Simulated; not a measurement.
**SiNi: response to strain**

Aim: deform SiNi (zz strain of +2 %) and compute stress, forces and field gradients with LAPW, PAW and all-electron datasets made for the crystal.

Method: DFT PBE, scalar-relativistic.

### 1 The starting structure

It takes space group Pmmn (No. 59, orthorhombic). The conventional cell has a = 3.027 Å, b = 3.273 Å, c = 4.698 Å, α = 90.00°, β = 90.00°, γ = 90.00°. Around Si (site symmetry mm2) lie 6 Ni at 2.34 to 2.40 Å and 4 Si at 2.68 Å. Ni (site symmetry mm2) is surrounded by 6 Si at 2.34 to 2.40 Å and 4 Ni at 2.67 Å.

As a file:

```
Si Ni
1.0
     3.02662    0.00000    0.00000
     0.00000    3.27350    0.00000
     0.00000    0.00000    4.69776
Si Ni
2 2
Direct
  0.50000 0.50000 0.84230
  0.00000 0.00000 0.15770
  0.50000 0.50000 0.34422
  0.00000 0.00000 0.65578
```

Atoms are numbered in the order of the input: Si1, Si2, Ni3, Ni4.

### 2 After the deformation

Space group Pmmn before, Pmmn after.

### 3 LAPW, all electrons

input.yaml reads:

```yaml
crystal:
  lattice:
    - [3.02662, 0.0, 0.0]
    - [0.0, 3.2735, 0.0]
    - [0.0, 0.0, 4.7917152]
  atoms:
    - { symbol: Si, position: [0.5, 0.5, 0.8423] }
    - { symbol: Si, position: [0.0, 0.0, 0.1577] }
    - { symbol: Ni, position: [0.5, 0.5, 0.34422], spin: 1.5 }
    - { symbol: Ni, position: [0.0, 0.0, 0.65578], spin: 1.5 }
magnetization:
  spin_polarized: true
kpoints:
  mp_grid: { grid: [11, 10, 7] }
  band_path:
    path:
      - [0.0, 0.0, 0.0]
      - [0.5, 0.0, 0.0]
      - [0.5, 0.5, 0.0]
      - [0.0, 0.5, 0.0]
      - [0.0, 0.0, 0.0]
      - [0.0, 0.0, 0.5]
      - [0.5, 0.0, 0.5]
      - [0.5, 0.5, 0.5]
      - [0.0, 0.5, 0.5]
    npoints: 5
scf:
  occupations: { method: fermi_dirac, width: 0.05 }
hamiltonian:
  xc: pbe
  pseudopotentials: { kind: all_electron, lapw: { basis_error: 0.001 } }
output:
  forces: true
  stress: true
  eigenvalues: true
```

Run with:

```
$ dft run input.yaml --threads 1 --pin off --max-ram 6144MiB --backend cpu --events-out ev --progress --plain --runs-dir out
```

Standard output (excerpt; [...] marks lines left out):

```text
LAPW: plane waves up to 8.557 Å⁻¹, error target 1.0e-3 eV per atom; small_component_spin mean_spin; Si in spheres of 1.085 Å, 12 of its electrons in bands, Dirac shells []; Ni in spheres of 1.302 Å, 18 of its electrons in bands, Dirac shells []
[...]
Pseudopotentials: kind: all_electron
Pseudopotential: Si, LAPW, valence charge 12, Koelling and Harmon's equation, gaussian nucleus
Pseudopotential: Ni, LAPW, valence charge 18, Koelling and Harmon's equation, gaussian nucleus
Functional definition: PBE
[...]
Crystal: 4 atoms, lattice volume = 47.475 Å³
Basis set: ecut = 278.9975367334336 eV, 493 PW (Γ), exchange–correlation at level 2
Bands: 38, of which v1, the nominal top of the filled ones, is band 30 counted from 1 (29 counted from 0)
Symmetry: 8 space group operations
Space group: Pmmn (ITA 59), of the structure as read, at distance tolerance 3.6e-5 Å
Magnetic group: BNS 59.405 (UNI 503), of the structure as read, at distance tolerance 3.6e-5 Å
k-points: 144 of 770
[...]
Starting moments: Σ|m| = 3 μB on 2 of 4 sites
[...]
SCF iter   1: F=—  HF=-98552.617640 eV  |F-HF|=—  |Δ(HF+E_count)|=         —  Δρ=5.65e-2 (↑3.67e-2 ↓5.65e-2)  dr2=1.19e0  dr2_m=8.30e-1  M=0.217 μB ∫|m|=0.424 μB  β_m=0.30  ethr=1.98e-3  ⟨swp⟩=2.0  Hψ=72137  notcnv=0
[...]
spin=Collinear: Kerker preconditioning applied to the charge; magnetization (m = ρ↑ − ρ↓) channel mixes plain (no charge-response kernel on spin).
[...]
the basis was enlarged: its passes take 1.3 MiB over the memory plan, 2 of 2 planned eigensolver slots
[...]
SCF iter  13: F=-98552.051222 eV  HF=-98552.051222 eV  |F-HF|=1.46e-11  |Δ(HF+E_count)|=  2.47e-10  Δρ=6.63e-8 (↑6.63e-8 ↓6.50e-8)  dr2=8.81e-12  dr2_m=3.33e-14  M=0.000 μB ∫|m|=0.000 μB  ethr=2.73e-12 (applied; sched 1.00e-12)  ⟨swp⟩=2.0  Hψ=29464  notcnv=0
[...]
WARN: the starting moments were not kept: the SCF closed with an absolute magnetisation of 4.8e-7 μB, where they sum to 3 μB in size (2 sites). That is at most 0.1 of that sum. Measured as dr2_m measures the in/out step, that magnetisation stands 6.7e-15 eV from none, at or under the [...]
NSCF: frozen V_eff on 41 k-points
SCF converged after 13 iterations
Magnetization: 0.0000 μB (30.0000 up, 30.0000 down)
Absolute magnetization: 0.0000 μB (∫|ρ↑−ρ↓|)
Spin contamination: 0.0000 ħ² per cell (⟨S²⟩ above its minimum at these occupations)
Per-site moments (μB) at R_I (Å): [(1.2773922364317514e-8, 1.0851163037165386), (1.2773922364317514e-8, 1.0851163037165386), (4.937805719862354e-8, 1.301541167535493), (4.937805719862354e-8, 1.301541167535493)]
Free energy (F): -98552.051222 eV
[...]
E sigma→0 (E₀):  -98552.045919 eV
Entropy (-TS):   -0.010605 eV (-2.651 meV/atom)
Fermi energy:    16.424188 eV
[...]
--- Forces (eV/Å), atoms counted from 1 ---
  atom   1  Si    -0.00000000    -0.00000000     0.01792479
  atom   2  Si     0.00000000     0.00000000    -0.01792479
  atom   3  Ni     0.00000000    -0.00000000    -0.22909225
  atom   4  Ni    -0.00000000     0.00000000     0.22909225
[...]
--- Stress (GPa, compression-positive) ---
       -1.749116       0.000000       0.000000
        0.000000      -1.683847       0.000000
        0.000000       0.000000      -5.779500
  P = ⅓ Tr σ = -3.0708 GPa (-30.708 kbar)
--- Band table (eV; the first three rows and the last of 288) ---
[...]
```

It took 1.8 min on 1 thread of Intel Xeon 6975P-C (Granite Rapids), shared host; peak memory 1.3 GiB.

In short: pressure -3.07 GPa; no gap; largest force 0.229 eV/Å; the start moments died away.

### 4 Frozen-core PAW

input.yaml reads:

```yaml
crystal:
  lattice:
    - [3.02662, 0.0, 0.0]
    - [0.0, 3.2735, 0.0]
    - [0.0, 0.0, 4.7917152]
  atoms:
    - { symbol: Si, position: [0.5, 0.5, 0.8423] }
    - { symbol: Si, position: [0.0, 0.0, 0.1577] }
    - { symbol: Ni, position: [0.5, 0.5, 0.34422], spin: 1.5 }
    - { symbol: Ni, position: [0.0, 0.0, 0.65578], spin: 1.5 }
magnetization:
  spin_polarized: true
kpoints:
  mp_grid: { grid: [11, 10, 7] }
scf:
  occupations: { method: fermi_dirac, width: 0.05 }
hamiltonian:
  xc: pbe
  pseudopotentials: { kind: paw }
output:
  forces: true
  stress: true
  eigenvalues: true
  efg: { contact_densities: true }
```

Run with:

```
$ dft run input.yaml --threads 1 --pin off --max-ram 6144MiB --backend cpu --events-out ev --progress --plain --runs-dir out
```

Standard output:

```text
Engine: dft
Pseudopotentials: kind: paw
Pseudopotential: Si, paw, valence charge 4, recommended cutoff 420 eV (normal)
Pseudopotential: Ni, paw, valence charge 18, recommended cutoff 420 eV (normal)
Functional definition: PBE
  parameter kappa = 0.804
  parameter beta = 0.06672455060314922
  exchange = pbe_x(kappa = kappa, mu = beta*pi^2/3)
  correlation = pbe_c(beta = beta)
Crystal: 4 atoms, lattice volume = 47.475 Å³
Basis set: ecut = 420 eV, 917 PW (Γ), exchange–correlation on 48×48×72 points (8 copies of the dense FFT grid, shifted against one another)
Bands: 29, of which v1, the nominal top of the filled ones, is band 22 counted from 1 (21 counted from 0)
Symmetry: 8 space group operations
Space group: Pmmn (ITA 59), of the structure as read, at distance tolerance 3.6e-5 Å
Magnetic group: BNS 59.405 (UNI 503), of the structure as read, at distance tolerance 3.6e-5 Å
k-points: 144 of 770
Non-local potential: Si, projectors of the file, l = 0: 2, l = 1: 2, l = 2: 2
Non-local potential: Ni, projectors of the file, l = 0: 3, l = 1: 2, l = 2: 3, l = 3: 1
PAW form: soft (Blöchl's): semilocal exchange-correlation on the pseudo side does not see the compensation charge
PAW one-centre angular grid: Si, 110 points (default); XC on 64 Gauss nodes
PAW one-centre angular grid: Ni, 590 points (default); XC on 64 Gauss nodes
Initial density: superposition of atomic densities (chi_scale 0.1, normalization cell)
Starting moments: Σ|m| = 3 μB on 2 of 4 sites
Initial wavefunctions: pseudopotential atomic-orbital guess
Functional: x = pbe(κ = 0.804, μ = 0.2195149727645171), c = pbe(β = 0.06672455060314922)
iter 1 solved again at ethr=2.59e-3 eV; its pass at ethr=3.10e-3 eV (dr2=1.14e0 eV) is discarded
SCF iter   1: F=—  HF=-12950.785004 eV  |F-HF|=—  |Δ(HF+E_count)|=         —  Δρ=1.56e-1 (↑1.56e-1 ↓1.09e-1)  dr2=1.16e0  dr2_m=7.45e0  M=0.133 μB ∫|m|=0.380 μB  β_m=0.30  ethr=2.59e-3  ⟨swp⟩=1.0  Hψ=43733  notcnv=0
Mixer restart at iter 1: flushing history
preconditioner: auto → Kerker (q_TF=auto, 2.694 Å⁻¹)  [metal: Δε(μ)=0.010 eV  Ē_g=8.076 eV  σ=0.050 eV  W_gap=0.05  n_scr=16 (ndim 8)  ℏωp=28.5 eV  f_vac=0.000  D(μ)=0.97/eV (n_scr^D=4)]
spin=Collinear: Kerker preconditioning applied to the charge; magnetization (m = ρ↑ − ρ↓) channel mixes plain (no charge-response kernel on spin).
SCF iter   2: F=—  HF=-12950.406558 eV  |F-HF|=—  |Δ(HF+E_count)|=   3.78e-1  Δρ=1.13e-1 (↑7.93e-2 ↓1.13e-1)  dr2=8.02e-1  dr2_m=3.91e0  M=0.116 μB ∫|m|=0.295 μB  β_m=0.59  ethr=2.59e-3  ⟨swp⟩=2.4  Hψ=13201  notcnv=0  defer=1
SCF iter   3: F=—  HF=-12952.907720 eV  |F-HF|=—  |Δ(HF+E_count)|=    2.50e0  Δρ=5.62e-2 (↑5.62e-2 ↓2.28e-2)  dr2=3.85e-1  dr2_m=6.08e-1  M=0.048 μB ∫|m|=0.144 μB  β_m=0.68  ethr=1.82e-3  ⟨swp⟩=3.0  Hψ=19448  notcnv=0  defer=412
SCF iter   4: F=—  HF=-12952.973897 eV  |F-HF|=—  |Δ(HF+E_count)|=   6.62e-2  Δρ=2.28e-2 (↑1.82e-2 ↓2.28e-2)  dr2=7.84e-1  dr2_m=2.53e-3  M=0.001 μB ∫|m|=0.029 μB  β_m=0.69  ethr=8.75e-4  ⟨swp⟩=2.9  Hψ=18025  notcnv=0  defer=428
SCF iter   5: F=—  HF=-12952.853591 eV  |F-HF|=—  |Δ(HF+E_count)|=   1.20e-1  Δρ=2.61e-3 (↑2.61e-3 ↓2.55e-3)  dr2=9.81e-3  dr2_m=2.53e-5  M=-0.001 μB ∫|m|=0.006 μB  β_m=0.85  ethr=8.75e-4  ⟨swp⟩=2.5  Hψ=13090  notcnv=0  defer=430
SCF iter   6: F=—  HF=-12952.858110 eV  |F-HF|=—  |Δ(HF+E_count)|=   4.52e-3  Δρ=1.19e-3 (↑1.19e-3 ↓5.78e-4)  dr2=1.20e-3  dr2_m=6.60e-5  M=0.001 μB ∫|m|=0.003 μB  β_m=0.92  ethr=2.23e-5  ⟨swp⟩=2.6  Hψ=15217  notcnv=0  defer=426
SCF iter   7: F=—  HF=-12952.858325 eV  |F-HF|=—  |Δ(HF+E_count)|=   2.15e-4  Δρ=3.31e-4 (↑3.31e-4 ↓2.38e-4)  dr2=1.08e-4  dr2_m=1.17e-6  M=0.000 μB ∫|m|=0.001 μB  β_m=0.96  ethr=2.72e-6  ⟨swp⟩=2.2  Hψ=12023  notcnv=0  defer=428
SCF iter   8: F=—  HF=-12952.858356 eV  |F-HF|=—  |Δ(HF+E_count)|=   3.13e-5  Δρ=6.90e-5 (↑6.90e-5 ↓6.17e-5)  dr2=6.64e-6  dr2_m=9.20e-9  M=0.000 μB ∫|m|=0.000 μB  β_m=0.98  ethr=2.44e-7  ⟨swp⟩=2.0  Hψ=11345  notcnv=0  defer=429
SCF iter   9: F=—  HF=-12952.858358 eV  |F-HF|=—  |Δ(HF+E_count)|=   2.60e-6  Δρ=1.26e-5 (↑1.05e-5 ↓1.26e-5)  dr2=2.20e-7  dr2_m=8.42e-10  M=-0.000 μB ∫|m|=0.000 μB  β_m=0.99  ethr=1.51e-8  ⟨swp⟩=2.1  Hψ=11831  notcnv=0  defer=429
SCF iter  10: F=—  HF=-12952.858358 eV  |F-HF|=—  |Δ(HF+E_count)|=   5.59e-8  Δρ=1.06e-5 (↑1.04e-5 ↓1.06e-5)  dr2=1.74e-7  dr2_m=7.24e-12  M=-0.000 μB ∫|m|=0.000 μB  β_m=1.00  ethr=5.00e-10  ⟨swp⟩=2.4  Hψ=12332  notcnv=0  defer=429
SCF iter  11: F=—  HF=-12952.858358 eV  |F-HF|=—  |Δ(HF+E_count)|=   6.58e-9  Δρ=3.63e-6 (↑3.63e-6 ↓3.32e-6)  dr2=1.74e-8  dr2_m=1.19e-11  M=-0.000 μB ∫|m|=0.000 μB  β_m=0.90  ethr=3.95e-10  ⟨swp⟩=1.3  Hψ=8913  notcnv=0  defer=429
SCF iter  12: F=-12952.858358 eV  HF=-12952.858358 eV  |F-HF|=3.47e-9  |Δ(HF+E_count)|=   1.72e-9  Δρ=1.61e-6 (↑1.48e-6 ↓1.61e-6)  dr2=3.60e-9  dr2_m=2.04e-12  M=-0.000 μB ∫|m|=0.000 μB  ethr=3.95e-11  ⟨swp⟩=7.2  Hψ=33670  notcnv=0
SCF 1 converged in 12 iterations: F = -12952.858358 eV  dr2 = 3.60e-9
WARN: the starting moments were not kept: the SCF closed with an absolute magnetisation of 1.5e-6 μB, where they sum to 3 μB in size (2 sites). That is at most 0.1 of that sum. Measured as dr2_m measures the in/out step, that magnetisation stands 1.2e-12 eV from none, at or under the dr2_threshold of 1.0e-7 eV: it is no larger than a step whose dr2_m would equal this threshold. The system may hold no moment; this SCF shows only that its start led to no more than that. To try another start: raise the starting moments (crystal.atoms[].spin, magnetization.per_species, magnetization.initial_magnetization, or on a non-collinear deck that types none of these the spinor_matrix: blocks that start its atoms; where the total moment is fixed, keep their sum and leave initial_magnetization as it is; typed ones take the place of any that the run laid by itself, positive ones on a crystal's lanthanoids without a Hubbard term where scf.initial_density.shell_occupations: [] is typed) or, if the notice of its spin-set hold's release reads "site moments contracting" or "site moments show no strong build", lengthen the hold (scf.mixing.spin_hold: { on: { confirm: 4 } }). Each may lead to a state that holds a moment. A second SCF, from the converged charge density, with the starting moments and any scf.initial_density.shell_occupations laid on it anew, would have followed, and was not run: the deck does not ask for one (magnetization.retry_lost_moments is false, the default). To let it run, set magnetization.retry_lost_moments: true and run the deck again, where that key's refused combinations let it; where memory then withholds it, that run's warning says so.
SCF converged after 12 iterations
Magnetization: -0.0000 μB (22.0000 up, 22.0000 down)
Absolute magnetization: 0.0000 μB (∫|ρ↑−ρ↓|, with the PAW one-centre terms)
Spin contamination: 0.0000 ħ² per cell (⟨S²⟩ above its minimum at these occupations)
Per-site moments (μB) at R_I (Å): [(6.476702486852851e-8, 0.9844962215615998), (6.476702486374526e-8, 0.9844962215615999), (-3.6565337662455563e-7, 0.9844962215615998), (-3.6565337664716304e-7, 0.9844962215615999)]
Free energy (F): -12952.858358 eV
Harris-Foulkes:  -12952.858358 eV  (|F-HF|=3.47e-9)
Internal energy: -12952.847771 eV  (E = F + TS)
E sigma→0 (E₀):  -12952.853065 eV
Entropy (-TS):   -0.010587 eV (-2.647 meV/atom)
Fermi energy:    15.323133 eV
--- Per-component energies (eV) ---
  E_band       = -624.929936
  E_kinetic    = 654.925813
  E_local      = -9028.489603  (includes V_loc(G=0)·N_el)
  E_nonlocal   = 1321.908682
  E_hartree    = 3902.729840
  E_xc         = -283.916127
  E_vxc        = -317.614830  (∫ρ·V_xc dr)
  E_paw        = -4287.631809  (= ΣΔE_a)
  E_vpaw       = -1061.128322  (= ΣTr[D̂ρ^β])
  E_aug_tail   = 0.001128  (compensation charges beyond the density's cutoff)
  E_ewald      = -5232.375696
  E_smearing   = -0.010587  (= −TS)
  E_closure    = -0.000000  (closes the sum)
  Σ components = -12952.858358   (vs F -12952.858358, Δ=0.00e0)
--- Forces (eV/Å), atoms counted from 1 ---
  atom   1  Si    -0.00000000    -0.00000000     0.01890475
  atom   2  Si     0.00000000     0.00000000    -0.01890475
  atom   3  Ni     0.00000000     0.00000000    -0.23154267
  atom   4  Ni    -0.00000000    -0.00000000     0.23154267
  max |Σ_I F_I| component: 0.00e0 eV/Å
--- Stress (GPa, compression-positive) ---
       -1.741441       0.000000       0.000000
        0.000000      -1.690671       0.000000
        0.000000       0.000000      -5.753368
  P = ⅓ Tr σ = -3.0618 GPa (-30.618 kbar)
--- PAW observables at the nuclei: V_zz in 10²¹ V/m², potentials from the cell's mean, atoms counted from 1 ---
  atom   1  Si V_zz =    -2.837401   η = 0.5563   by run symmetry: allowed
            electrostatic potential = -1365.992750 V   contact ρ = 12811.553274 e/Å³   contact ρ_s (e/Å³): all electrons -0.000001, valence -0.000001
  atom   2  Si V_zz =    -2.837401   η = 0.5563   by run symmetry: allowed
            electrostatic potential = -1365.992750 V   contact ρ = 12811.553274 e/Å³   contact ρ_s (e/Å³): all electrons -0.000001, valence -0.000001
  atom   3  Ni V_zz =    +0.547171   η = 0.5803   by run symmetry: allowed
            electrostatic potential = -3573.431013 V   contact ρ = 130402.084193 e/Å³   contact ρ_s (e/Å³): all electrons -0.000001, valence -0.000002
  atom   4  Ni V_zz =    +0.547171   η = 0.5803   by run symmetry: allowed
            electrostatic potential = -3573.431013 V   contact ρ = 130402.084193 e/Å³   contact ρ_s (e/Å³): all electrons -0.000001, valence -0.000002
--- Band table (eV; the first three rows and the last of 288) ---
  k-point 0 ↑: bands = ["-88.5187", "-88.5108", "-49.0219", "-48.9970", "-48.9251", "-48.8929", "-48.8537", "-48.8274", "1.6574", "7.2260", "8.8821", "11.3405", "11.9424", "12.4909", "12.6377", "12.6973", "12.8046", "12.8716", "13.1404", "13.4594", "13.5116", "14.4201", "16.2501", "18.2740", "20.4579", "20.5697", "22.0240", "22.9754", "23.3676"]
  k-point 1 ↑: bands = ["-88.5187", "-88.5108", "-49.0218", "-48.9971", "-48.9251", "-48.8929", "-48.8537", "-48.8274", "1.7607", "6.5922", "9.3159", "11.3780", "11.9146", "12.4964", "12.6445", "12.7588", "12.7649", "12.8182", "13.0707", "13.4519", "13.8357", "14.7194", "16.4691", "18.2004", "19.9355", "20.4273", "21.5065", "22.2263", "24.0586"]
  k-point 2 ↑: bands = ["-88.5187", "-88.5108", "-49.0217", "-48.9973", "-48.9250", "-48.8930", "-48.8537", "-48.8275", "2.0388", "5.5971", "9.8184", "11.4665", "11.8464", "12.5143", "12.6100", "12.6574", "12.6604", "12.8564", "12.9245", "13.4344", "15.0120", "15.4303", "17.0417", "18.0386", "18.7773", "20.3630", "20.4866", "20.9176", "24.3781"]
  k-point 143 ↓: bands = ["-88.5140", "-88.5140", "-49.0084", "-49.0084", "-48.9176", "-48.9176", "-48.8467", "-48.8467", "7.8868", "7.8868", "8.9968", "8.9968", "10.7266", "10.7266", "11.8798", "11.8798", "12.5376", "12.5376", "13.4484", "13.4484", "13.8784", "13.8784", "15.1059", "15.1059", "16.4688", "16.4688", "22.6713", "22.6713", "23.7586"]
```

Run time: 18 s. Hardware: 1 thread of Intel Xeon 6975P-C (Granite Rapids), shared host; peak memory 0.65 GiB.

This run gives: pressure -3.06 GPa; no gap; largest force 0.232 eV/Å; the start moments died away; Vzz Si1 -2.84 (η = 0.56), Ni3 0.55 (η = 0.58) (10²¹ V/m²).

(Continued in part 2 of 2.)
